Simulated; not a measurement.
# CdS: response to strain, part 2 of 2

Aim: deform CdS (equal xx and yy strain of -3 %) and compute stress, forces and field gradients with LAPW, PAW and all-electron datasets made for the crystal.

DFT PBEsol; a database cell (COD). «Crystal datasets» are all-electron PAW datasets made for this crystal. The steps go on from the part before.

## Step 5: Datasets made for this crystal

Contents of input.yaml:

```yaml
crystal:
  lattice:
    - [4.0107552273, 0.0, 0.0]
    - [-2.0053776136, 3.4734159152, 0.0]
    - [0.0, 0.0, 6.749]
  atoms:
    - { symbol: Cd, position: [0.3333333333, 0.6666666667, 0.0] }
    - { symbol: Cd, position: [0.6666666667, 0.3333333333, 0.5] }
    - { symbol: S, position: [0.3333333333, 0.6666666667, 0.385] }
    - { symbol: S, position: [0.6666666667, 0.3333333333, 0.885] }
kpoints:
  mp_grid: { grid: [7, 7, 4] }
scf:
  occupations: { method: fermi_dirac, width: 0.01 }
hamiltonian:
  xc: pbesol
  pseudopotentials: { kind: all_electron, datasets: crystal }
output:
  forces: true
  stress: true
  eigenvalues: true
  efg: { contact_densities: true }
```

Run with:

```bash
dft run input.yaml --threads 1 --pin off --max-ram 6144MiB --backend cpu --events-out ev --progress --plain --runs-dir out
```

The log of the run:

```text
hamiltonian.pseudopotentials.datasets: crystal makes datasets for this crystal and solves the spheres of its atoms anew in each pass: cutoff 260.0 eV, the density's 1040.0 eV; for an error of 0.50 meV an atom under PBE, 2.0 meV for the cell; an energy difference from a run of another recipe may be off by several times the error for the cell, under r2SCAN by more, where some 0.1 meV an atom stays at smaller errors; S in spheres of 1.085 Å, 6 of its electrons in bands; Cd in spheres of 1.349 Å, 12 of its electrons in bands, 8 on its site; only band paths and densities of states list, in semicore columns, the levels of the semicore shells that are solved separately: 4s of Cd, 4p of Cd
Cd: output.efg is read without spin–orbit coupling, which moves field gradients at and beside such atoms by some per cent and up to a factor of two; PAW files take it under magnetization.noncollinear and magnetization.spin_orbit
Engine: dft
Pseudopotentials: kind: all_electron
Pseudopotential: Cd, paw, valence charge 20, recommended cutoff 260 eV (normal), Koelling and Harmon's equation, gaussian nucleus
Pseudopotential: S, paw, valence charge 6, recommended cutoff 260 eV (normal), Koelling and Harmon's equation, gaussian nucleus
Functional definition: PBEsol
  exchange = pbesol_x
  correlation = pbesol_c
Crystal: 4 atoms, lattice volume = 94.020 Å³
Basis set: ecut = 260 eV, 881 PW (Γ), exchange–correlation on 48×48×72 points (8 copies of the dense FFT grid, shifted against one another)
Bands: 22, of which v1, the nominal top of the filled ones, is band 18 counted from 1 (17 counted from 0)
Symmetry: 12 space group operations
Space group: P63mc (ITA 186), of the structure as read, at distance tolerance 4.5e-5 Å
k-points: 24 of 196 (time reversal used)
Non-local potential: Cd, projectors of the file, l = 0: 1, l = 1: 1, l = 2: 2
Non-local potential: S, projectors of the file, l = 0: 1, l = 1: 1, l = 2: 2
PAW form: soft (Blöchl's): semilocal exchange-correlation on the pseudo side does not see the compensation charge
PAW one-centre angular grid: Cd, 590 points (default); XC on its mesh's 1863 points in the sphere
PAW one-centre angular grid: S, 110 points (default); XC on its mesh's 1909 points in the sphere
Initial density: superposition of atomic densities (neutral atoms: chi_scale 0, normalization atom)
Initial wavefunctions: pseudopotential atomic-orbital guess
Functional: x = pbesol(κ = 0.804, μ = 0.12345679012345678), c = pbesol(β = 0.046)
iter 1 solved again at ethr=8.18e-3 eV; its pass at ethr=1.00e-1 eV (dr2=2.94e0 eV) is discarded
SCF iter   1: F=—  HF=-326024.505690 eV  |F-HF|=—  |Δ(HF+E_count)|=         —  Δρ=3.94e-2  dr2=2.90e0  ethr=8.18e-3  ⟨swp⟩=2.6  Hψ=2695  notcnv=0
preconditioner: auto → Resta (q_TF=auto, 2.325 Å⁻¹)  ε∞=5.7  [insulator: Δε(μ)=1.599 eV  Ē_g=10.586 eV  σ=0.010 eV  W_gap=1.00  n_scr=22 (ndim 8)  ℏωp=23.0 eV  f_vac=0.011  D(μ)=0.00/eV (n_scr^D=0)  ε∞_Penn≈5.7]
SCF iter   2: F=—  HF=-326023.722581 eV  |F-HF|=—  |Δ(HF+E_count)|=   7.83e-1  Δρ=1.84e-2  dr2=4.90e-1  ethr=8.07e-3  ⟨swp⟩=3.1  Hψ=1203  notcnv=0  defer=2
iter 3 solved again at ethr=8.53e-5 eV; its pass at ethr=1.36e-3 eV (dr2=3.07e-2 eV) is discarded
SCF iter   3: F=—  HF=-326023.579465 eV  |F-HF|=—  |Δ(HF+E_count)|=   1.43e-1  Δρ=6.06e-3  dr2=3.12e-2  ethr=8.53e-5  ⟨swp⟩=2.7  Hψ=2568  notcnv=0  defer=2
SCF iter   4: F=—  HF=-326023.579421 eV  |F-HF|=—  |Δ(HF+E_count)|=   4.40e-5  Δρ=2.65e-3  dr2=5.51e-3  ethr=8.53e-5  ⟨swp⟩=3.2  Hψ=1402  notcnv=0  defer=4
SCF iter   5: F=—  HF=-326023.580931 eV  |F-HF|=—  |Δ(HF+E_count)|=   1.51e-3  Δρ=8.23e-4  dr2=7.16e-4  ethr=1.53e-5  ⟨swp⟩=3.3  Hψ=1385  notcnv=0  defer=7
SCF iter   6: F=—  HF=-326023.581239 eV  |F-HF|=—  |Δ(HF+E_count)|=   3.08e-4  Δρ=4.19e-4  dr2=2.28e-4  ethr=1.99e-6  ⟨swp⟩=2.2  Hψ=1216  notcnv=0  defer=5
SCF iter   7: F=—  HF=-326023.581414 eV  |F-HF|=—  |Δ(HF+E_count)|=   1.75e-4  Δρ=1.07e-4  dr2=1.20e-5  ethr=6.32e-7  ⟨swp⟩=3.3  Hψ=1213  notcnv=0  defer=4
SCF iter   8: F=—  HF=-326023.581470 eV  |F-HF|=—  |Δ(HF+E_count)|=   5.62e-5  Δρ=3.46e-5  dr2=1.65e-6  ethr=3.32e-8  ⟨swp⟩=3.0  Hψ=1327  notcnv=0
SCF iter   9: F=-326023.581472 eV  HF=-326023.581472 eV  |F-HF|=8.19e-8  |Δ(HF+E_count)|=   1.57e-6  Δρ=6.80e-6  dr2=5.23e-8  ethr=4.58e-9  ⟨swp⟩=3.0  Hψ=1205  notcnv=0
SCF 1 converged in 9 iterations: F = -326023.581466 eV  dr2 = 5.23e-8
  Residual-converged pass: ⟨swp⟩=4.0  Hψ=1657  notcnv=0  max |occ|·‖R‖ = 6.4e-6 eV (tolerance 6.7e-6 eV)  dr2=5.37e-8  dr2_onsite=4.39e-8  max |Δocc| = 0.0e0
SCF converged after 9 iterations
Free energy (F): -326023.581466 eV
Harris-Foulkes:  -326023.581465 eV  (|F-HF|=8.19e-8)
Internal energy: -326023.581466 eV  (E = F + TS)
E sigma→0 (E₀):  -326023.581466 eV
Past the cutoff: the bands carry plane waves up to 1.75 times it, of which those up to 1.5 times it add -0.000311 eV an atom, each by itself; the spheres take 0.000434 eV an atom off the energy for waves past 1.75 times it
By the cutoff:   a pressure is off by up to 0.008 GPa (1.2 times the spheres' own share and the shells' term, over an atom's volume, and 0.004 GPa: a bound that held against runs at twice the plane waves)
Past the cutoffs: a stress includes 0.0010 GPa for waves and charges beyond them, in addition to the slope of what the spheres take
In the spheres:  the bands' charges fall short by 1.8e-6 e at most (sound up to 1e-3), those of shells solved beside the bands by 1.9e-7 e (sound up to 5e-4)
Fermi energy:    9.102707 eV
--- Per-component energies (eV) ---
  The terms above E_closure are by the made datasets' own strengths, without shells solved beside the bands.
--- Forces (eV/Å), atoms counted from 1 ---
  atom   1  Cd     0.00000000     0.00000000     0.53389938
  atom   2  Cd     0.00000000    -0.00000000     0.53389938
  atom   3  S     -0.00000000     0.00000000    -0.53386907
  atom   4  S      0.00000000    -0.00000000    -0.53386907
  max |Σ_I F_I| component: 6.06e-5 eV/Å
--- Stress (GPa, compression-positive) ---
        6.074418      -0.000000      -0.000000
        0.000000       6.074418       0.000000
       -0.000000       0.000000      -0.271341
  P = ⅓ Tr σ = 3.9592 GPa (39.592 kbar)
  It holds what live shells' own plane waves past their cutoff add
--- PAW observables at the nuclei: V_zz in 10²¹ V/m², potentials from the cell's mean, atoms counted from 1 ---
  atom   1  Cd V_zz =    +5.702589   η = 0.0000   by run symmetry: allowed
            electrostatic potential = -7702.688165 V   contact ρ = 1034348.556919 e/Å³
  atom   2  Cd V_zz =    +5.702589   η = 0.0000   by run symmetry: allowed
            electrostatic potential = -7702.688165 V   contact ρ = 1034348.556919 e/Å³
  atom   3  S  V_zz =    -0.122604   η = 0.0000   by run symmetry: allowed
            electrostatic potential = -1632.670721 V   contact ρ = 19716.855258 e/Å³
  atom   4  S  V_zz =    -0.122604   η = 0.0000   by run symmetry: allowed
            electrostatic potential = -1632.670721 V   contact ρ = 19716.855258 e/Å³
--- Band table (eV; the first three rows and the last of 24) ---
  k-point 0: bands = ["-4.2786", "-3.8288", "0.4911", "0.4911", "0.5623", "0.5623", "0.6202", "1.0527", "1.0527", "1.1520", "1.1520", "1.5139", "3.8234", "7.7968", "7.7968", "8.3417", "8.5144", "8.5144", "9.6841", "11.3052"]
  k-point 1: bands = ["-4.2123", "-3.8934", "0.4990", "0.4990", "0.5493", "0.5493", "0.6678", "1.0695", "1.0695", "1.1397", "1.1397", "1.2250", "4.4735", "7.3142", "7.8958", "7.8958", "8.4027", "8.4027", "10.5821", "11.3714"]
  k-point 2: bands = ["-4.0521", "-4.0521", "0.5216", "0.5216", "0.5216", "0.5216", "0.8533", "0.8533", "1.1068", "1.1068", "1.1068", "1.1068", "5.8217", "5.8217", "8.1430", "8.1430", "8.1430", "8.1430", "11.3493", "11.3493"]
  k-point 23: bands = ["-3.6646", "-3.6646", "0.7508", "0.7508", "0.8076", "0.8076", "1.0010", "1.0010", "1.0930", "1.0930", "1.6884", "1.6884", "4.1323", "4.1323", "5.8390", "5.8390", "7.1556", "7.1556", "12.6672", "12.6672"]
```

It took 20 s on 1 thread of Arm Neoverse V2, shared host; peak memory 0.72 GiB.

Result: pressure 3.96 GPa; gap on the k mesh 1.17 eV; largest force 0.534 eV/Å; Vzz Cd1 5.70 (η = 0.00), S3 -0.12 (η = 0.00) (10²¹ V/m²).

## Step 6: Side by side

Stress (GPa, compression positive):

| method | xx | yy | zz | yz | xz | xy |
| --- | --- | --- | --- | --- | --- | --- |
| LAPW | 6.08 | 6.08 | -0.27 | 0.00 | 0.00 | 0.00 |
| PAW | 6.05 | 6.05 | -0.30 | 0.00 | 0.00 | 0.00 |
| crystal datasets | 6.07 | 6.07 | -0.27 | 0.00 | 0.00 | 0.00 |

Forces (eV/Å):

| atom | LAPW x | LAPW y | LAPW z | PAW x | PAW y | PAW z | crystal datasets x | crystal datasets y | crystal datasets z |
| --- | --- | --- | --- | --- | --- | --- | --- | --- | --- |
| Cd1 | 0.000 | 0.000 | 0.534 | 0.000 | 0.000 | 0.533 | 0.000 | 0.000 | 0.534 |
| Cd2 | 0.000 | 0.000 | 0.534 | 0.000 | 0.000 | 0.533 | 0.000 | 0.000 | 0.534 |
| S3 | 0.000 | 0.000 | -0.534 | 0.000 | 0.000 | -0.533 | 0.000 | 0.000 | -0.534 |
| S4 | 0.000 | 0.000 | -0.534 | 0.000 | 0.000 | -0.533 | 0.000 | 0.000 | -0.534 |

| method | pressure (GPa) | gap on the k mesh (eV) | largest force (eV/Å) | Vzz Cd1 (10²¹ V/m²) | Vzz S3 (10²¹ V/m²) | SCF cycles, all passes |
| --- | --- | --- | --- | --- | --- | --- |
| LAPW | 3.96 | 1.17 | 0.534 | – | – | 9 |
| PAW | 3.93 | 1.17 | 0.533 | 5.60 | -0.12 | 7 |
| crystal datasets | 3.96 | 1.17 | 0.534 | 5.70 | -0.12 | 9 |

## Step 7: Summary of results

The summary covers parts 1 to 2.

| quantity | value |
| --- | --- |
| pressure | LAPW 3.96, PAW 3.93, crystal datasets 3.96 GPa |
| largest shear or deviatoric stress (LAPW) | 4.23 GPa |

**Reading.** The largest part of the stress beyond the pressure is 4.23 GPa in size, in the zz component; the atoms are carried along and not relaxed. No run of the undeformed cell stands beside it, so the pressure holds what the given cell had before the change. PAW: stress within 0.03 GPa of LAPW, forces within 1 meV/Å. Crystal datasets: stress within 0.01 GPa of LAPW, forces within 1 meV/Å.
